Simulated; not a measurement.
# AlAsH3 (doublet): PBE, r2SCAN, PBE0, B3LYP, r2SCANh over vertical spin and charge gaps and displaced geometries, cc-pVDZ, part 2 of 3

Gaussian basis; cc-pVDZ, all electrons in the functionals. The steps go on from the part before.

## (14) PBE0, charge 0, doublet

in.yaml

```yaml
crystal:
  periodic: [false, false, false]
  atoms:
    - {symbol: Al, position_ang: [0.000000, 0.020463, 1.750773]}
    - {symbol: As, position_ang: [0.000000, -0.027757, -0.688843]}
    - {symbol: H, position_ang: [0.000000, 1.383794, 2.563130]}
    - {symbol: H, position_ang: [0.000000, -1.367803, 2.519896]}
    - {symbol: H, position_ang: [0.000000, 1.499472, -0.746751]}
basis:
  gaussian: {orbitals: cc-pVDZ}
magnetization: {spin_polarized: true, initial_magnetization: 1}
hamiltonian: {xc: {name: PBE0}}
output: {forces: true, orbitals: {seedname: orbitals}}
```

Command:

```bash
$ dft run in.yaml --threads 1 --pin off --events-out ev --progress --plain --max-ram 2393MiB
```

What it wrote:

```text
Functional definition: PBE0
  name "PBE0"
  cite "Adamo & Barone, J. Chem. Phys. 110, 6158 (1999) doi:10.1063/1.478522"
  cite "Perdew, Burke & Ernzerhof, Phys. Rev. Lett. 77, 3865 (1996) doi:10.1103/PhysRevLett.77.3865"
  parent pbe
  parameter a = 0.25
  parameter kappa = 0.804
  parameter beta = 0.06672455060314922
  exchange = (1 - a)*pbe_x(kappa = kappa, mu = beta*pi^2/3) + a*exact_x
  correlation = pbe_c(beta = beta)
639 factors; integrals over basis functions are off by at most 1.3e-3 eV
mean field evaluation 1: about -67474.3469 eV, gradient 6.4e0 eV
mean field evaluation 2: about -67474.6732 eV, gradient 1.9e0 eV
mean field evaluation 4: about -67474.7052 eV, gradient 4.5e-1 eV
mean field evaluation 8: about -67474.7310 eV, gradient 8.1e-3 eV
mean field evaluation 16: about -67474.7310 eV, gradient 2.7e-5 eV
mean field -67474.73102703 eV, -2479.6506292280 hartree, gradient 2.7e-5 eV, S^2 0.753146; 1 other end points of the search recorded, 0 dependent functions left out
the calculation of the forces begins
reference -67474.73105474 eV, -2479.6506302462 hartree; 25, 24 occupied and 35, 36 virtual orbitals, 639 factors
Total energy: -67474.73105474 eV, -2479.6506302462 hartree
Atom 0 at     0.000000     0.020463     1.750773 Å, force    -0.000000    -0.003506    -0.017491 eV/Å
Atom 1 at     0.000000    -0.027757    -0.688843 Å, force     0.000000    -0.097798    -0.096274 eV/Å
Atom 2 at     0.000000     1.383794     2.563130 Å, force     0.000000     0.117218     0.065527 eV/Å
Atom 3 at     0.000000    -1.367803     2.519896 Å, force     0.000000    -0.119108     0.063074 eV/Å
Atom 4 at     0.000000     1.499472    -0.746751 Å, force     0.000000     0.103195    -0.014836 eV/Å
Dipole moment:     0.000000     0.070384     0.037914 e Å
```

Run time: 13 s. Hardware: 1 thread of Intel Xeon at 2.50GHz, shared host.

From the report: ⟨S²⟩ of the determinant 0.753 (pure doublet: 0.75).

## (15) PBE0, charge 0, quartet

Changes to in.yaml since step 14:

```diff
@@ -10,3 +10,3 @@
   gaussian: {orbitals: cc-pVDZ}
-magnetization: {spin_polarized: true, initial_magnetization: 1}
+magnetization: {spin_polarized: true, initial_magnetization: 3}
 hamiltonian: {xc: {name: PBE0}}
```

The command is unchanged.

What it wrote:

```text
Functional definition: PBE0
  name "PBE0"
  cite "Adamo & Barone, J. Chem. Phys. 110, 6158 (1999) doi:10.1063/1.478522"
  cite "Perdew, Burke & Ernzerhof, Phys. Rev. Lett. 77, 3865 (1996) doi:10.1103/PhysRevLett.77.3865"
  parent pbe
  parameter a = 0.25
  parameter kappa = 0.804
  parameter beta = 0.06672455060314922
  exchange = (1 - a)*pbe_x(kappa = kappa, mu = beta*pi^2/3) + a*exact_x
  correlation = pbe_c(beta = beta)
639 factors; integrals over basis functions are off by at most 1.3e-3 eV
mean field evaluation 1: about -67469.6943 eV, gradient 9.9e0 eV
mean field evaluation 2: about -67465.6233 eV, gradient 1.9e1 eV
mean field evaluation 4: about -67470.7840 eV, gradient 1.6e0 eV
mean field evaluation 8: about -67470.8479 eV, gradient 1.4e-1 eV
mean field evaluation 16: about -67470.8482 eV, gradient 2.0e-3 eV
mean field -67470.84820216 eV, -2479.5079380457 hartree, gradient 2.1e-5 eV, S^2 3.757920; 2 other end points of the search recorded, 0 dependent functions left out
the calculation of the forces begins
reference -67470.84823320 eV, -2479.5079391867 hartree; 26, 23 occupied and 34, 37 virtual orbitals, 639 factors
Total energy: -67470.84823320 eV, -2479.5079391867 hartree
Atom 0 at     0.000000     0.020463     1.750773 Å, force    -0.000000    -0.512917     2.647183 eV/Å
Atom 1 at     0.000000    -0.027757    -0.688843 Å, force     0.000000     0.269659    -1.306978 eV/Å
Atom 2 at     0.000000     1.383794     2.563130 Å, force     0.000000     0.551670    -0.566521 eV/Å
Atom 3 at     0.000000    -1.367803     2.519896 Å, force     0.000000    -0.355080    -0.437438 eV/Å
Atom 4 at     0.000000     1.499472    -0.746751 Å, force     0.000000     0.046668    -0.336245 eV/Å
Dipole moment:     0.000000     0.111794    -0.958819 e Å
```

Run time: 9.5 s. Hardware: 1 thread of Intel Xeon at 2.50GHz, shared host.

From the report: ⟨S²⟩ of the determinant 3.758 (pure quartet: 3.75).

From charge 0, doublet: +3.883 eV.

The fields below are evaluated on a grid from the run's orbitals.

Frontier orbitals at PBE0/cc-pVDZ (alpha spin), with the share of their density that lies nearest to each atom:

| orbital | energy (eV) | lies on |
| --- | --- | --- |
| HOMO | -3.43 | Al1 58 %; H3, H4 about 15 % each; As2 10 % |
| LUMO | -0.67 | As2 41 %; H5 23 %; Al1 23 % |

ELF in a plane through or near 5 of the atoms.

Ten even steps from ' ' (0.00) to '@' (1.00):
```
                                                        
                                                        
                ....                                    
            ..--====--::..            ....              
        ..::==**######**--..      --**%%##==::          
        ::==**####****##**--    ==%%@@@@@@@@##--        
        ::==**==::--::--##++..::##@@@@@@@@@@@@##        
        ::====::++****::**##::::**@@@@@@@@@@@@%%..      
        ..--==::--**++::****......--%%@@@@@@@@##..      
        ::++####==::::--**--::##%%--..%%@@%%**--        
      ..**@@@@@@@@%%++----..--####--  ::::..            
      ::%%@@@@@@@@@@++....::......::--..                
      ..%%@@@@@@@@##::  ..++%%@@@@@@@@**::              
        --##%%@@%%::    ..##@@@@@@@@@@@@++              
            ::::..      ::##@@@@@@@@@@@@##              
                        ..++@@@@@@@@@@%%==              
                          ..++%%%%%%##--                
                              ......                    
                                                        
                                                        
```
The map spans 9.5 Å across and 8.3 Å up, centred on the molecule. Atoms in the plane (x, y in Å): Al1 (0.7, 0.0), As2 (-1.5, 1.0), H3 (1.0, -1.5), H4 (1.9, 1.0), H5 (-2.1, -0.4).

log10 of the density (e/Å³) in the same plane.

Values, 10 rows by 14 columns:
```
-4.0 -4.0 -4.0 -4.0 -3.8 -3.8 -4.0 -4.0 -4.0 -4.0 -4.0 -4.0 -4.0 -4.0
-4.0 -4.0 -3.2 -2.7 -2.4 -2.4 -2.7 -3.1 -3.2 -3.1 -3.2 -3.6 -4.0 -4.0
-3.8 -3.2 -2.3 -1.6 -1.1 -1.1 -1.5 -2.1 -2.1 -1.9 -2.0 -2.5 -3.3 -4.0
-3.9 -2.7 -1.7 -0.8  0.1  0.4 -0.5 -1.2 -1.0 -0.6 -0.7 -1.6 -2.7 -3.8
-3.8 -2.6 -1.5 -0.7  0.9  1.2 -0.3 -0.5 -0.1 -0.2 -0.3 -1.4 -2.6 -3.7
-3.9 -2.7 -1.5 -0.5  0.1 -0.5 -0.8  0.3  1.2 -0.6 -1.2 -2.1 -3.0 -4.0
-4.0 -3.1 -2.0 -1.2 -0.8 -1.3 -1.3 -0.6 -0.1 -0.5 -1.6 -2.6 -3.6 -4.0
-4.0 -3.9 -3.0 -2.5 -2.4 -2.5 -1.9 -1.0 -0.4 -0.8 -1.9 -2.9 -4.0 -4.0
-4.0 -4.0 -4.0 -4.0 -3.8 -3.4 -2.7 -2.1 -1.8 -2.0 -2.7 -3.5 -4.0 -4.0
-4.0 -4.0 -4.0 -4.0 -4.0 -4.0 -3.8 -3.3 -3.2 -3.3 -3.8 -4.0 -4.0 -4.0
```
The map spans 9.5 Å across and 8.3 Å up, centred on the molecule. Atoms in the plane (x, y in Å): Al1 (0.7, 0.0), As2 (-1.5, 1.0), H3 (1.0, -1.5), H4 (1.9, 1.0), H5 (-2.1, -0.4).

On the surface of density 0.002 e/bohr³ the electrostatic potential runs from -0.95 to 2.11 V.

The spin density lies nearest to As2 51 %; Al1 27 %; H3, H5 about 8 % each.

## (16) PBE0, charge 1, singlet

Changes to in.yaml since step 15:

```diff
@@ -10,4 +10,5 @@
   gaussian: {orbitals: cc-pVDZ}
-magnetization: {spin_polarized: true, initial_magnetization: 3}
+total_charge: 1
+magnetization: {spin_polarized: true, initial_magnetization: 0}
 hamiltonian: {xc: {name: PBE0}}
-output: {forces: true, orbitals: {seedname: orbitals}}
+output: {orbitals: {seedname: orbitals}}
```

The command is unchanged.

What it wrote, cut to the lines that bear on the results:

```text
Functional definition: PBE0
  name "PBE0"
  cite "Adamo & Barone, J. Chem. Phys. 110, 6158 (1999) doi:10.1063/1.478522"
  cite "Perdew, Burke & Ernzerhof, Phys. Rev. Lett. 77, 3865 (1996) doi:10.1103/PhysRevLett.77.3865"
  parent pbe
[...]
639 factors; integrals over basis functions are off by at most 1.3e-3 eV
[...]
mean field -67465.52826950 eV, -2479.3124341268 hartree, gradient 2.2e-5 eV, S^2 0.687464; 8 other end points of the search recorded, 0 dependent functions left out
reference -67465.52829882 eV, -2479.3124352041 hartree; 24, 24 occupied and 36, 36 virtual orbitals, 639 factors
Total energy: -67465.52829882 eV, -2479.3124352041 hartree
```

It took 22 s on 1 thread of Intel Xeon at 2.50GHz, shared host.

From the report: ⟨S²⟩ of the determinant 0.687 (pure singlet: 0.00). The determinant is far from a pure spin state, so its energy mixes those of several spin states (harmless only where they are near-degenerate, as at dissociation).

From charge 0, doublet: +9.203 eV.

## (17) PBE0, charge 1, triplet

Changes to in.yaml since step 16:

```diff
@@ -11,3 +11,3 @@
 total_charge: 1
-magnetization: {spin_polarized: true, initial_magnetization: 0}
+magnetization: {spin_polarized: true, initial_magnetization: 2}
 hamiltonian: {xc: {name: PBE0}}
```

The command is unchanged.

What it wrote, cut to the lines that bear on the results:

```text
Functional definition: PBE0
  name "PBE0"
  cite "Adamo & Barone, J. Chem. Phys. 110, 6158 (1999) doi:10.1063/1.478522"
  cite "Perdew, Burke & Ernzerhof, Phys. Rev. Lett. 77, 3865 (1996) doi:10.1103/PhysRevLett.77.3865"
  parent pbe
[...]
639 factors; integrals over basis functions are off by at most 1.3e-3 eV
[...]
mean field -67465.53282097 eV, -2479.3126013901 hartree, gradient 2.5e-5 eV, S^2 2.006629; 2 other end points of the search recorded, 0 dependent functions left out
reference -67465.53285067 eV, -2479.3126024817 hartree; 25, 23 occupied and 35, 37 virtual orbitals, 639 factors
Total energy: -67465.53285067 eV, -2479.3126024817 hartree
```

Run time: 7.5 s. Hardware: 1 thread of Intel Xeon at 2.50GHz, shared host.

From the report: ⟨S²⟩ of the determinant 2.007 (pure triplet: 2.00).

From charge 0, doublet: +9.198 eV.

## (18) PBE0, displaced geometry v1

in.yaml

```yaml
crystal:
  periodic: [false, false, false]
  atoms:
    - {symbol: Al, position_ang: [0.001618, 0.031797, 1.760208]}
    - {symbol: As, position_ang: [0.000785, -0.032566, -0.690561]}
    - {symbol: H, position_ang: [0.048749, 1.438295, 2.518799]}
    - {symbol: H, position_ang: [-0.054028, -1.376116, 2.505367]}
    - {symbol: H, position_ang: [-0.096412, 1.507338, -0.812769]}
basis:
  gaussian: {orbitals: cc-pVDZ}
magnetization: {spin_polarized: true, initial_magnetization: 1}
hamiltonian: {xc: {name: PBE0}}
output: {orbitals: {seedname: orbitals}}
```

The command is unchanged.

What it wrote, cut to the lines that bear on the results:

```text
Functional definition: PBE0
  name "PBE0"
  cite "Adamo & Barone, J. Chem. Phys. 110, 6158 (1999) doi:10.1063/1.478522"
  cite "Perdew, Burke & Ernzerhof, Phys. Rev. Lett. 77, 3865 (1996) doi:10.1103/PhysRevLett.77.3865"
  parent pbe
[...]
639 factors; integrals over basis functions are off by at most 1.2e-3 eV
[...]
mean field -67474.72527736 eV, -2479.6504179317 hartree, gradient 5.6e-5 eV, S^2 0.753182; 2 other end points of the search recorded, 0 dependent functions left out
reference -67474.72530501 eV, -2479.6504189475 hartree; 25, 24 occupied and 35, 36 virtual orbitals, 639 factors
Total energy: -67474.72530501 eV, -2479.6504189475 hartree
```

Wall time 9 s (1 thread of Intel Xeon at 2.50GHz, shared host).

From the report: ⟨S²⟩ of the determinant 0.753 (pure doublet: 0.75).

From charge 0, doublet: +0.006 eV.

## (19) PBE0, displaced geometry v2

in.yaml

```yaml
crystal:
  periodic: [false, false, false]
  atoms:
    - {symbol: Al, position_ang: [0.119663, 0.016422, 1.743034]}
    - {symbol: As, position_ang: [-0.045211, -0.023424, -0.684988]}
    - {symbol: H, position_ang: [0.031409, 1.355703, 2.558805]}
    - {symbol: H, position_ang: [0.114517, -1.451163, 2.533785]}
    - {symbol: H, position_ang: [0.011459, 1.396979, -0.835745]}
basis:
  gaussian: {orbitals: cc-pVDZ}
magnetization: {spin_polarized: true, initial_magnetization: 1}
hamiltonian: {xc: {name: PBE0}}
output: {forces: true, orbitals: {seedname: orbitals}}
```

Launched as before.

What it wrote:

```text
Functional definition: PBE0
  name "PBE0"
  cite "Adamo & Barone, J. Chem. Phys. 110, 6158 (1999) doi:10.1063/1.478522"
  cite "Perdew, Burke & Ernzerhof, Phys. Rev. Lett. 77, 3865 (1996) doi:10.1103/PhysRevLett.77.3865"
  parent pbe
  parameter a = 0.25
  parameter kappa = 0.804
  parameter beta = 0.06672455060314922
  exchange = (1 - a)*pbe_x(kappa = kappa, mu = beta*pi^2/3) + a*exact_x
  correlation = pbe_c(beta = beta)
639 factors; integrals over basis functions are off by at most 1.0e-3 eV
mean field evaluation 1: about -67474.1754 eV, gradient 6.6e0 eV
mean field evaluation 2: about -67474.5047 eV, gradient 2.2e0 eV
mean field evaluation 4: about -67474.5430 eV, gradient 6.2e-1 eV
mean field evaluation 8: about -67474.5746 eV, gradient 2.1e-2 eV
mean field evaluation 16: about -67474.5746 eV, gradient 4.7e-4 eV
mean field -67474.57463406 eV, -2479.6448818925 hartree, gradient 4.2e-5 eV, S^2 0.753059; 2 other end points of the search recorded, 0 dependent functions left out
the calculation of the forces begins
reference -67474.57466187 eV, -2479.6448829145 hartree; 25, 24 occupied and 35, 36 virtual orbitals, 639 factors
Total energy: -67474.57466187 eV, -2479.6448829145 hartree
Atom 0 at     0.119663     0.016422     1.743034 Å, force    -0.193916    -0.904769     0.297859 eV/Å
Atom 1 at    -0.045211    -0.023424    -0.684988 Å, force    -0.064507    -2.388162     0.031054 eV/Å
Atom 2 at     0.031409     1.355703     2.558805 Å, force     0.064236     0.295658     0.208603 eV/Å
Atom 3 at     0.114517    -1.451163     2.533785 Å, force     0.085046     0.690184    -0.386189 eV/Å
Atom 4 at     0.011459     1.396979    -0.835745 Å, force     0.109141     2.307090    -0.151327 eV/Å
Dipole moment:     0.060668     0.134781     0.021290 e Å
```

Run time: 13 s. Hardware: 1 thread of Intel Xeon at 2.50GHz, shared host.

From the report: ⟨S²⟩ of the determinant 0.753 (pure doublet: 0.75).

From charge 0, doublet: +0.156 eV.

## (20) B3LYP, charge 0, doublet

in.yaml

```yaml
crystal:
  periodic: [false, false, false]
  atoms:
    - {symbol: Al, position_ang: [0.000000, 0.020463, 1.750773]}
    - {symbol: As, position_ang: [0.000000, -0.027757, -0.688843]}
    - {symbol: H, position_ang: [0.000000, 1.383794, 2.563130]}
    - {symbol: H, position_ang: [0.000000, -1.367803, 2.519896]}
    - {symbol: H, position_ang: [0.000000, 1.499472, -0.746751]}
basis:
  gaussian: {orbitals: cc-pVDZ}
magnetization: {spin_polarized: true, initial_magnetization: 1}
hamiltonian: {xc: {name: B3LYP}}
```

The command is unchanged.

What it wrote, cut to the lines that bear on the results:

```text
Functional definition: B3LYP
  name "B3LYP"
  cite "Stephens, Devlin, Chabalowski & Frisch, J. Phys. Chem. 98, 11623 (1994) doi:10.1021/j100096a001"
  cite "Becke, Phys. Rev. A 38, 3098 (1988) doi:10.1103/PhysRevA.38.3098"
  cite "Lee, Yang & Parr, Phys. Rev. B 37, 785 (1988) doi:10.1103/PhysRevB.37.785"
  cite "Vosko, Wilk & Nusair, Can. J. Phys. 58, 1200 (1980) doi:10.1139/p80-159"
[...]
639 factors; integrals over basis functions are off by at most 1.3e-3 eV
[...]
mean field -67487.15703317 eV, -2480.1072765308 hartree, gradient 8.1e-5 eV, S^2 0.752082; 1 other end points of the search recorded, 0 dependent functions left out
reference -67487.15726270 eV, -2480.1072849662 hartree; 25, 24 occupied and 35, 36 virtual orbitals, 639 factors
Total energy: -67487.15726270 eV, -2480.1072849662 hartree
```

Run time: 13 s. Hardware: 1 thread of Intel Xeon at 2.50GHz, shared host.

From the report: ⟨S²⟩ of the determinant 0.752 (pure doublet: 0.75).

## (21) B3LYP, charge 0, quartet

Changes to in.yaml since step 20:

```diff
@@ -10,3 +10,3 @@
   gaussian: {orbitals: cc-pVDZ}
-magnetization: {spin_polarized: true, initial_magnetization: 1}
+magnetization: {spin_polarized: true, initial_magnetization: 3}
 hamiltonian: {xc: {name: B3LYP}}
```

The command is unchanged.

What it wrote, cut to the lines that bear on the results:

```text
Functional definition: B3LYP
  name "B3LYP"
  cite "Stephens, Devlin, Chabalowski & Frisch, J. Phys. Chem. 98, 11623 (1994) doi:10.1021/j100096a001"
  cite "Becke, Phys. Rev. A 38, 3098 (1988) doi:10.1103/PhysRevA.38.3098"
  cite "Lee, Yang & Parr, Phys. Rev. B 37, 785 (1988) doi:10.1103/PhysRevB.37.785"
  cite "Vosko, Wilk & Nusair, Can. J. Phys. 58, 1200 (1980) doi:10.1139/p80-159"
[...]
639 factors; integrals over basis functions are off by at most 1.3e-3 eV
[...]
mean field -67483.13033090 eV, -2479.9592979520 hartree, gradient 2.1e-5 eV, S^2 3.755136; 3 other end points of the search recorded, 0 dependent functions left out
reference -67483.13057028 eV, -2479.9593067492 hartree; 26, 23 occupied and 34, 37 virtual orbitals, 639 factors
Total energy: -67483.13057028 eV, -2479.9593067492 hartree
```

Run time: 12 s. Hardware: 1 thread of Intel Xeon at 2.50GHz, shared host.

From the report: ⟨S²⟩ of the determinant 3.755 (pure quartet: 3.75).

From charge 0, doublet: +4.027 eV.

## (22) B3LYP, charge 1, singlet

Changes to in.yaml since step 21:

```diff
@@ -10,3 +10,4 @@
   gaussian: {orbitals: cc-pVDZ}
-magnetization: {spin_polarized: true, initial_magnetization: 3}
+total_charge: 1
+magnetization: {spin_polarized: true, initial_magnetization: 0}
 hamiltonian: {xc: {name: B3LYP}}
```

Launched as before.

What it wrote, cut to the lines that bear on the results:

```text
Functional definition: B3LYP
  name "B3LYP"
  cite "Stephens, Devlin, Chabalowski & Frisch, J. Phys. Chem. 98, 11623 (1994) doi:10.1021/j100096a001"
  cite "Becke, Phys. Rev. A 38, 3098 (1988) doi:10.1103/PhysRevA.38.3098"
  cite "Lee, Yang & Parr, Phys. Rev. B 37, 785 (1988) doi:10.1103/PhysRevB.37.785"
  cite "Vosko, Wilk & Nusair, Can. J. Phys. 58, 1200 (1980) doi:10.1139/p80-159"
[...]
639 factors; integrals over basis functions are off by at most 1.3e-3 eV
[...]
mean field -67477.99125500 eV, -2479.7704403961 hartree, gradient 4.5e-6 eV, S^2 0.646295; 13 other end points of the search recorded, 0 dependent functions left out
reference -67477.99149230 eV, -2479.7704491167 hartree; 24, 24 occupied and 36, 36 virtual orbitals, 639 factors
Total energy: -67477.99149230 eV, -2479.7704491167 hartree
```

Wall time 38 s (1 thread of Intel Xeon at 2.50GHz, shared host).

From the report: ⟨S²⟩ of the determinant 0.646 (pure singlet: 0.00). The determinant is far from a pure spin state, so its energy mixes those of several spin states (harmless only where they are near-degenerate, as at dissociation).

From charge 0, doublet: +9.166 eV.

## (23) B3LYP, charge 1, triplet

Changes to in.yaml since step 22:

```diff
@@ -11,3 +11,3 @@
 total_charge: 1
-magnetization: {spin_polarized: true, initial_magnetization: 0}
+magnetization: {spin_polarized: true, initial_magnetization: 2}
 hamiltonian: {xc: {name: B3LYP}}
```

Launched as before.

What it wrote, cut to the lines that bear on the results:

```text
Functional definition: B3LYP
  name "B3LYP"
  cite "Stephens, Devlin, Chabalowski & Frisch, J. Phys. Chem. 98, 11623 (1994) doi:10.1021/j100096a001"
  cite "Becke, Phys. Rev. A 38, 3098 (1988) doi:10.1103/PhysRevA.38.3098"
  cite "Lee, Yang & Parr, Phys. Rev. B 37, 785 (1988) doi:10.1103/PhysRevB.37.785"
  cite "Vosko, Wilk & Nusair, Can. J. Phys. 58, 1200 (1980) doi:10.1139/p80-159"
[...]
639 factors; integrals over basis functions are off by at most 1.3e-3 eV
[...]
mean field -67477.91734086 eV, -2479.7677241015 hartree, gradient 3.3e-5 eV, S^2 2.005001; 2 other end points of the search recorded, 0 dependent functions left out
reference -67477.91757695 eV, -2479.7677327776 hartree; 25, 23 occupied and 35, 37 virtual orbitals, 639 factors
Total energy: -67477.91757695 eV, -2479.7677327776 hartree
```

It took 8 s on 1 thread of Intel Xeon at 2.50GHz, shared host.

From the report: ⟨S²⟩ of the determinant 2.005 (pure triplet: 2.00).

From charge 0, doublet: +9.240 eV.

## (24) B3LYP, displaced geometry v1

in.yaml

```yaml
crystal:
  periodic: [false, false, false]
  atoms:
    - {symbol: Al, position_ang: [0.001618, 0.031797, 1.760208]}
    - {symbol: As, position_ang: [0.000785, -0.032566, -0.690561]}
    - {symbol: H, position_ang: [0.048749, 1.438295, 2.518799]}
    - {symbol: H, position_ang: [-0.054028, -1.376116, 2.505367]}
    - {symbol: H, position_ang: [-0.096412, 1.507338, -0.812769]}
basis:
  gaussian: {orbitals: cc-pVDZ}
magnetization: {spin_polarized: true, initial_magnetization: 1}
hamiltonian: {xc: {name: B3LYP}}
```

The command is unchanged.

What it wrote, cut to the lines that bear on the results:

```text
Functional definition: B3LYP
  name "B3LYP"
  cite "Stephens, Devlin, Chabalowski & Frisch, J. Phys. Chem. 98, 11623 (1994) doi:10.1021/j100096a001"
  cite "Becke, Phys. Rev. A 38, 3098 (1988) doi:10.1103/PhysRevA.38.3098"
  cite "Lee, Yang & Parr, Phys. Rev. B 37, 785 (1988) doi:10.1103/PhysRevB.37.785"
  cite "Vosko, Wilk & Nusair, Can. J. Phys. 58, 1200 (1980) doi:10.1139/p80-159"
[...]
639 factors; integrals over basis functions are off by at most 1.2e-3 eV
[...]
mean field -67487.15342834 eV, -2480.1071440558 hartree, gradient 5.5e-5 eV, S^2 0.752106; 2 other end points of the search recorded, 0 dependent functions left out
reference -67487.15365821 eV, -2480.1071525034 hartree; 25, 24 occupied and 35, 36 virtual orbitals, 639 factors
Total energy: -67487.15365821 eV, -2480.1071525034 hartree
```

Run time: 9 s. Hardware: 1 thread of Intel Xeon at 2.50GHz, shared host.

From the report: ⟨S²⟩ of the determinant 0.752 (pure doublet: 0.75).

From charge 0, doublet: +0.004 eV.

(Part 2 of 3 ends here.)
